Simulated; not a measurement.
## Molecular dynamics of Na4BeAlSi4ClO12

Input file:

```yaml
accuracy: low
crystal:
  lattice:
    - [-4.4064, 4.4064, 4.52523]
    - [4.4064, -4.4064, 4.52523]
    - [4.4064, 4.4064, -4.52523]
  atoms:
    - { symbol: Na, position: [0.379, 0.3381, 0.3535] }
    - { symbol: Na, position: [0.6619, 0.0154, 0.0409] }
    - { symbol: Na, position: [0.9846, 0.0255, 0.6465] }
    - { symbol: Na, position: [0.9745, 0.621, 0.9591] }
    - { symbol: Be, position: [0.75, 0.25, 0.5] }
    - { symbol: Al, position: [0.25, 0.75, 0.5] }
    - { symbol: Si, position: [0.7491, 0.5085, 0.266] }
    - { symbol: Si, position: [0.4915, 0.7575, 0.2406] }
    - { symbol: Si, position: [0.2425, 0.4831, 0.734] }
    - { symbol: Si, position: [0.5169, 0.2509, 0.7594] }
    - { symbol: Cl, position: [0.0, 0.0, 0.0] }
    - { symbol: O, position: [0.576, 0.5921, 0.2847] }
    - { symbol: O, position: [0.4079, 0.6926, 0.9839] }
    - { symbol: O, position: [0.3074, 0.2913, 0.7153] }
    - { symbol: O, position: [0.7087, 0.424, 0.0161] }
    - { symbol: O, position: [0.6873, 0.996, 0.3857] }
    - { symbol: O, position: [0.004, 0.3897, 0.6913] }
    - { symbol: O, position: [0.6103, 0.3016, 0.6143] }
    - { symbol: O, position: [0.6984, 0.3127, 0.3087] }
    - { symbol: O, position: [0.2863, 0.5633, 0.5742] }
    - { symbol: O, position: [0.4367, 0.0109, 0.723] }
    - { symbol: O, position: [0.9891, 0.7121, 0.4258] }
    - { symbol: O, position: [0.2879, 0.7137, 0.277] }
basis:
  ecutwfc: 420.0
kpoints:
  mp_grid: { grid: [2, 2, 2] }
hamiltonian:
  xc: pbe
scf:
  occupations: { method: fermi_dirac, width: 0.05 }
  lower_state_search: "off"
md:
  timestep: 1
  n_steps: 280
  ensemble: nvt_langevin
  temperature: 500.0
  initial_velocities: maxwell_boltzmann
  seed: 958607
  friction: 0.05
```

Run as:

```bash
$ dft run input.yaml --threads 2 --pin off --max-ram 5120MiB --backend cpu --events-out ev --progress --plain --runs-dir out
```

It starts from an unrelaxed structure (largest force component 0.24 eV/Å).

Output, in part (step lines):

```
md step     0: t =     0.00 fs  T =   478.3 K  F+E_penalty+E_count = -17038.09221237 eV  E_kin = 1.421860 eV  (8 SCF iters)
md step     1: t =     1.00 fs  T =   516.1 K  F+E_penalty+E_count = -17038.08474069 eV  E_kin = 1.534461 eV  (7 SCF iters)
md step     2: t =     2.00 fs  T =   485.1 K  F+E_penalty+E_count = -17038.06090557 eV  E_kin = 1.442334 eV  (7 SCF iters)
md step     3: t =     3.00 fs  T =   389.0 K  F+E_penalty+E_count = -17038.02603651 eV  E_kin = 1.156570 eV  (7 SCF iters)
md step     4: t =     4.00 fs  T =   406.8 K  F+E_penalty+E_count = -17037.97948635 eV  E_kin = 1.209408 eV  (7 SCF iters)
md step     5: t =     5.00 fs  T =   423.7 K  F+E_penalty+E_count = -17037.92167923 eV  E_kin = 1.259698 eV  (6 SCF iters)
md step     6: t =     6.00 fs  T =   434.2 K  F+E_penalty+E_count = -17037.85825483 eV  E_kin = 1.290782 eV  (7 SCF iters)
md step     7: t =     7.00 fs  T =   455.5 K  F+E_penalty+E_count = -17037.79390133 eV  E_kin = 1.354309 eV  (6 SCF iters)
[... lines left out ...]
md step   280: t =   280.00 fs  T =   438.0 K  F+E_penalty+E_count = -17037.40036415 eV  E_kin = 1.302045 eV  (7 SCF iters)
```

The steps, from the saved trajectory:

```
time (fs)  T (K)  potential energy less start (eV)
        0    478                             0.000
        9    451                             0.414
       18    285                             0.734
       27    367                             0.984
       36    491                             1.068
       45    464                             1.281
       54    419                             1.696
       63    502                             1.421
       72    445                             1.341
       81    681                             1.280
       90    571                             1.319
       99    402                             1.730
      108    454                             1.427
      117    338                             1.346
      126    544                             1.419
      135    520                             1.387
      144    529                             1.524
      153    612                             1.277
      162    631                             1.530
      171    543                             1.442
      180    624                             1.280
      189    498                             1.227
      198    448                             1.491
      207    556                             1.422
      216    320                             1.725
      225    403                             1.364
      234    470                             0.968
      243    291                             1.121
      252    419                             1.022
      261    426                             0.947
      270    394                             0.855
      279    434                             0.687
```

All steps were run. A run of 0.28 ps of so small a system gives no equilibrium averages. Limits of this set-up: low accuracy level.

Mean squared displacements from the first frame to the last, about the centre of mass: Na 0.05 Å², Be 0.02 Å², Al 0.01 Å², Si 0.00 Å², Cl 0.03 Å², O 0.01 Å².

Last frame:

```xyz
23
Lattice="-4.4064 4.4064 4.5252 4.4064 -4.4064 4.5252 4.4064 4.4064 -4.5252" Properties=species:S:1:pos:R:3
Na 1.264 1.684 1.484
Na -2.785 3.078 2.729
Na -1.620 6.734 1.648
Na 2.384 5.833 2.740
Be -0.061 4.359 2.314
Al 4.281 0.097 2.188
Si 0.014 2.258 4.377
Si 2.140 -0.115 4.443
Si 4.204 2.222 -0.080
Si 2.067 4.541 0.029
Cl -0.206 -0.050 0.083
O 1.263 1.236 3.997
O 5.491 3.078 0.445
O 2.995 3.277 -0.552
O -1.205 1.262 4.912
O 2.959 0.254 5.792
O 4.564 1.334 -1.387
O 1.198 4.193 1.292
O -0.416 2.971 2.992
O 3.640 1.417 1.226
O 1.207 5.161 -1.245
O 0.442 3.146 5.711
O 2.913 -0.570 3.067
```

Time of the run: 28 min on 2 threads of Arm Neoverse V1, with other jobs on the host, peak memory 0.92 GiB.
